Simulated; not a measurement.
# Li2Pd: response to strain

Li2Pd is deformed so: zz strain of -2 %. What stress and forces result, by LAPW, PAW and all-electron datasets made for the crystal?

Method: DFT LDA, scalar-relativistic.

### 1 Starting point

It takes space group P6/mmm (No. 191, hexagonal). The conventional cell has a = 4.227 Å, b = 4.227 Å, c = 2.732 Å, α = 90.00°, β = 90.00°, γ = 120.00°. Around Li (site symmetry -6m2) lie 5 Li at 2.44 to 2.73 Å and 6 Pd at 2.80 Å. Pd (site symmetry 6/mmm) is surrounded by 2 Pd at 2.73 Å and 12 Li at 2.80 Å.

Structure file:

```xyz
3
Lattice="4.2267 0.0000 0.0000 -2.1134 3.6604 0.0000 0.0000 0.0000 2.7319" Properties=species:S:1:pos:R:3 pbc="T T T"
Li    0.0000    2.4403    1.3659
Li    2.1134    1.2201    1.3659
Pd    0.0000    0.0000    0.0000
```

Atoms are numbered in the order of the input: Li1, Li2, Pd3.

### 2 After the deformation

Space group P6/mmm before, P6/mmm after.

### 3 All-electron LAPW

Input file input.yaml:

```yaml
crystal:
  lattice:
    - [4.2267001844, 0.0, 0.0]
    - [-2.1133500922, 3.6604297339, 0.0]
    - [0.0, 0.0, 2.677262]
  atoms:
    - { symbol: Li, position: [0.3333333333, 0.6666666667, 0.5] }
    - { symbol: Li, position: [0.6666666667, 0.3333333333, 0.5] }
    - { symbol: Pd, position: [0.0, 0.0, 0.0] }
kpoints:
  mp_grid: { grid: [11, 11, 15] }
  band_path:
    path:
      - [0.0, 0.0, 0.0]
      - [0.5, 0.0, 0.0]
      - [0.3333333333, 0.3333333333, 0.0]
      - [0.0, 0.0, 0.0]
      - [0.0, 0.0, 0.5]
      - [0.5, 0.0, 0.5]
      - [0.3333333333, 0.3333333333, 0.5]
      - [0.0, 0.0, 0.5]
      - [0.5, 0.0, 0.5]
    npoints: 5
scf:
  occupations: { method: fermi_dirac, width: 0.08 }
hamiltonian:
  xc: lda
  pseudopotentials: { kind: all_electron, lapw: { basis_error: 0.0005 } }
output:
  forces: true
  stress: true
  eigenvalues: true
```

Run with:

```sh
> dft run input.yaml --threads 1 --pin off --max-ram 4096MiB --backend cpu --events-out ev --progress --plain --runs-dir out
```

Log (excerpt; [...] marks lines left out):

```text
LAPW: plane waves up to 8.928 Å⁻¹, error target 5.0e-4 eV per atom; small_component_spin mean_spin; Li in spheres of 1.220 Å, 3 of its electrons in bands, Dirac shells []; Pd in spheres of 1.339 Å, 28 of its electrons in bands, Dirac shells []
[...]
Pseudopotentials: kind: all_electron
Pseudopotential: Li, LAPW, valence charge 3, Koelling and Harmon's equation, gaussian nucleus
Pseudopotential: Pd, LAPW, valence charge 28, Koelling and Harmon's equation, gaussian nucleus
Functional definition: SPW92
[...]
Crystal: 3 atoms, lattice volume = 41.421 Å³
Basis set: ecut = 303.71278029893625 eV, 499 PW (Γ), exchange–correlation at level 2
Bands: 21, of which v1, the nominal top of the filled ones, is band 17 counted from 1 (16 counted from 0)
Symmetry: 24 space group operations
Space group: P6/mmm (ITA 191), of the structure as read, at distance tolerance 3.5e-5 Å
k-points: 128 of 1815
[...]
SCF iter   1: F=—  HF=-137586.476420 eV  |F-HF|=—  |Δ(HF+E_count)|=         —  Δρ=1.09e-1  dr2=9.79e0  ethr=2.88e-2  ⟨swp⟩=2.0  Hψ=17425  notcnv=0
[...]
the basis was enlarged: its passes take 40.6 KiB over the memory plan, 1 of 1 planned eigensolver slots
[...]
SCF iter  10: F=-137582.936470 eV  HF=-137582.936470 eV  |F-HF|=2.53e-9  |Δ(HF+E_count)|=   2.33e-7  Δρ=1.12e-6  dr2=1.15e-9  ethr=1.69e-9  ⟨swp⟩=2.0  Hψ=7601  notcnv=0
[...]
NSCF: frozen V_eff on 41 k-points
SCF converged after 10 iterations
Free energy (F): -137582.936470 eV
[...]
E sigma→0 (E₀):  -137582.928687 eV
Entropy (-TS):   -0.015567 eV (-5.189 meV/atom)
Fermi energy:    8.839540 eV
[...]
--- Forces (eV/Å), atoms counted from 1 ---
  atom   1  Li    -0.00000000     0.00000000     0.00000000
  atom   2  Li     0.00000000    -0.00000000    -0.00000000
  atom   3  Pd    -0.00000000     0.00000000     0.00000000
[...]
--- Stress (GPa, compression-positive) ---
       -3.545038       0.000000       0.000000
        0.000000      -3.545038      -0.000000
        0.000000      -0.000000      -3.973491
  P = ⅓ Tr σ = -3.6879 GPa (-36.879 kbar)
--- Band table (eV; the first three rows and the last of 128) ---
  k-point 0: bands = ["-315.5869", "-315.5809", "-315.5809", "-315.5756", "-315.5756", "-74.9289", "-40.7196", "-40.7196", "-40.6081", "-36.0311", "-35.9250", "3.6206", "5.0614", "5.8378", "5.8378", "7.8163", "7.8163", "12.8753", "12.8753", "14.3242", "14.3242"]
[...]
```

Run time: 20 s. Hardware: 1 thread of Intel Xeon 6975P-C (Granite Rapids), shared host; peak memory 0.64 GiB.

In short: pressure -3.69 GPa; no gap.

### 4 Frozen-core PAW

Input file input.yaml:

```yaml
crystal:
  lattice:
    - [4.2267001844, 0.0, 0.0]
    - [-2.1133500922, 3.6604297339, 0.0]
    - [0.0, 0.0, 2.677262]
  atoms:
    - { symbol: Li, position: [0.3333333333, 0.6666666667, 0.5] }
    - { symbol: Li, position: [0.6666666667, 0.3333333333, 0.5] }
    - { symbol: Pd, position: [0.0, 0.0, 0.0] }
kpoints:
  mp_grid: { grid: [11, 11, 15] }
scf:
  occupations: { method: fermi_dirac, width: 0.08 }
hamiltonian:
  xc: lda
  pseudopotentials: { kind: paw }
output:
  forces: true
  stress: true
  eigenvalues: true
  efg: { contact_densities: true }
```

Run with:

```sh
> dft run input.yaml --threads 1 --pin off --max-ram 4096MiB --backend cpu --events-out ev --progress --plain --runs-dir out
```

Log (excerpt; [...] marks lines left out):

```text
Pd: output.efg is read without spin–orbit coupling, which moves field gradients at and beside such atoms by some per cent and up to a factor of two; PAW files take it under magnetization.noncollinear and magnetization.spin_orbit
[...]
Pseudopotentials: kind: paw
Pseudopotential: Li, paw, valence charge 3, recommended cutoff 420 eV (normal)
Pseudopotential: Pd, paw, valence charge 18, recommended cutoff 420 eV (normal)
Functional definition: SPW92
[...]
Crystal: 3 atoms, lattice volume = 41.421 Å³
Basis set: ecut = 420 eV, 807 PW (Γ)
Bands: 16, of which v1, the nominal top of the filled ones, is band 12 counted from 1 (11 counted from 0)
Symmetry: 24 space group operations
Space group: P6/mmm (ITA 191), of the structure as read, at distance tolerance 3.5e-5 Å
k-points: 128 of 1815
[...]
--- Stress (GPa, compression-positive) ---
       -3.549985       0.000000       0.000000
        0.000000      -3.549985      -0.000000
        0.000000      -0.000000      -3.968173
  P = ⅓ Tr σ = -3.6894 GPa (-36.894 kbar)
--- PAW observables at the nuclei: V_zz in 10²¹ V/m², potentials from the cell's mean, atoms counted from 1 ---
  atom   1  Li V_zz =    +0.038310   η = 0.0000   by run symmetry: allowed
            electrostatic potential = -168.997532 V   contact ρ = 91.669375 e/Å³
  atom   2  Li V_zz =    +0.038310   η = 0.0000   by run symmetry: allowed
            electrostatic potential = -168.997532 V   contact ρ = 91.669375 e/Å³
  atom   3  Pd V_zz =    -7.901041   η = 0.0000   by run symmetry: allowed
            electrostatic potential = -7243.333159 V   contact ρ = 862124.345223 e/Å³
--- Band table (eV; the first three rows and the last of 128) ---
  k-point 0: bands = ["-75.4564", "-41.2332", "-41.2332", "-41.1238", "-36.4974", "-36.3911", "3.1279", "4.5708", "5.3461", "5.3461", "7.3211", "7.3211", "12.3802", "12.3802", "13.8256", "13.8256"]
[...]
```

Run time: 2.6 s. Hardware: 1 thread of Intel Xeon 6975P-C (Granite Rapids), shared host; peak memory 0.44 GiB.

In short: pressure -3.69 GPa; no gap; Vzz Li1 0.04 (η = 0.00), Pd3 -7.90 (η = 0.00) (10²¹ V/m²).

### 5 Datasets made for this crystal

Changes to input.yaml since step 4:

```diff
@@ -15,3 +15,3 @@
   xc: lda
-  pseudopotentials: { kind: paw }
+  pseudopotentials: { kind: all_electron, datasets: crystal }
 output:
```

Run with:

```sh
> dft run input.yaml --threads 1 --pin off --max-ram 4096MiB --backend cpu --events-out ev --progress --plain --runs-dir out
```

Log (excerpt; [...] marks lines left out):

```text
[...]
Pd: output.efg is read without spin–orbit coupling, which moves field gradients at and beside such atoms by some per cent and up to a factor of two; PAW files take it under magnetization.noncollinear and magnetization.spin_orbit
[...]
Pseudopotentials: kind: all_electron
Pseudopotential: Li, paw, valence charge 3, recommended cutoff 280 eV (normal), Koelling and Harmon's equation, gaussian nucleus
Pseudopotential: Pd, paw, valence charge 18, recommended cutoff 280 eV (normal), Koelling and Harmon's equation, gaussian nucleus
Functional definition: SPW92
[...]
Crystal: 3 atoms, lattice volume = 41.421 Å³
Basis set: ecut = 280 eV, 439 PW (Γ)
Bands: 16, of which v1, the nominal top of the filled ones, is band 12 counted from 1 (11 counted from 0)
Symmetry: 24 space group operations
Space group: P6/mmm (ITA 191), of the structure as read, at distance tolerance 3.5e-5 Å
[...]
--- Stress (GPa, compression-positive) ---
       -3.545378       0.000000       0.000000
        0.000000      -3.545378      -0.000000
        0.000000      -0.000000      -3.972606
  P = ⅓ Tr σ = -3.6878 GPa (-36.878 kbar)
--- PAW observables at the nuclei: V_zz in 10²¹ V/m², potentials from the cell's mean, atoms counted from 1 ---
  atom   1  Li V_zz =    +0.034890   η = 0.0000   by run symmetry: allowed
            electrostatic potential = -168.648371 V   contact ρ = 91.675917 e/Å³
  atom   2  Li V_zz =    +0.034890   η = 0.0000   by run symmetry: allowed
            electrostatic potential = -168.648371 V   contact ρ = 91.675917 e/Å³
  atom   3  Pd V_zz =    -7.731165   η = 0.0000   by run symmetry: allowed
            electrostatic potential = -7239.316551 V   contact ρ = 862115.289793 e/Å³
--- Band table (eV; the first three rows and the last of 128) ---
  k-point 0: bands = ["-74.9289", "-40.7196", "-40.7196", "-40.6080", "-36.0311", "-35.9250", "3.6207", "5.0615", "5.8378", "5.8378", "7.8163", "7.8163", "12.8753", "12.8753", "14.3242"]
[...]
```

It took 11 s on 1 thread of Intel Xeon 6975P-C (Granite Rapids), shared host; peak memory 0.62 GiB.

This run gives: pressure -3.69 GPa; no gap; Vzz Li1 0.03 (η = 0.00), Pd3 -7.73 (η = 0.00) (10²¹ V/m²).

### 6 Side by side

Stress (GPa, compression positive):

| method | xx | yy | zz | yz | xz | xy |
| --- | --- | --- | --- | --- | --- | --- |
| LAPW | -3.55 | -3.55 | -3.97 | 0.00 | 0.00 | 0.00 |
| PAW | -3.55 | -3.55 | -3.97 | 0.00 | 0.00 | 0.00 |
| crystal datasets | -3.55 | -3.55 | -3.97 | 0.00 | 0.00 | 0.00 |

| method | pressure (GPa) | Vzz Li1 (10²¹ V/m²) | Vzz Pd3 (10²¹ V/m²) | SCF cycles, by the record's count |
| --- | --- | --- | --- | --- |
| LAPW | -3.69 | – | – | 10 |
| PAW | -3.69 | 0.04 | -7.90 | 6 |
| crystal datasets | -3.69 | 0.03 | -7.73 | 10 |

### 7 Results

| quantity | value |
| --- | --- |
| pressure | LAPW -3.69, PAW -3.69, crystal datasets -3.69 GPa |
| largest shear or deviatoric stress (LAPW) | 0.29 GPa |

The largest part of the stress beyond the pressure is 0.29 GPa in size, in the zz component; the atoms are carried along and not relaxed. No run of the undeformed cell stands beside it, so pressure and stress hold what the given cell had before the change, as far as its symmetry allows. PAW: stress within 0.01 GPa of LAPW. Crystal datasets: stress within 0.01 GPa of LAPW.
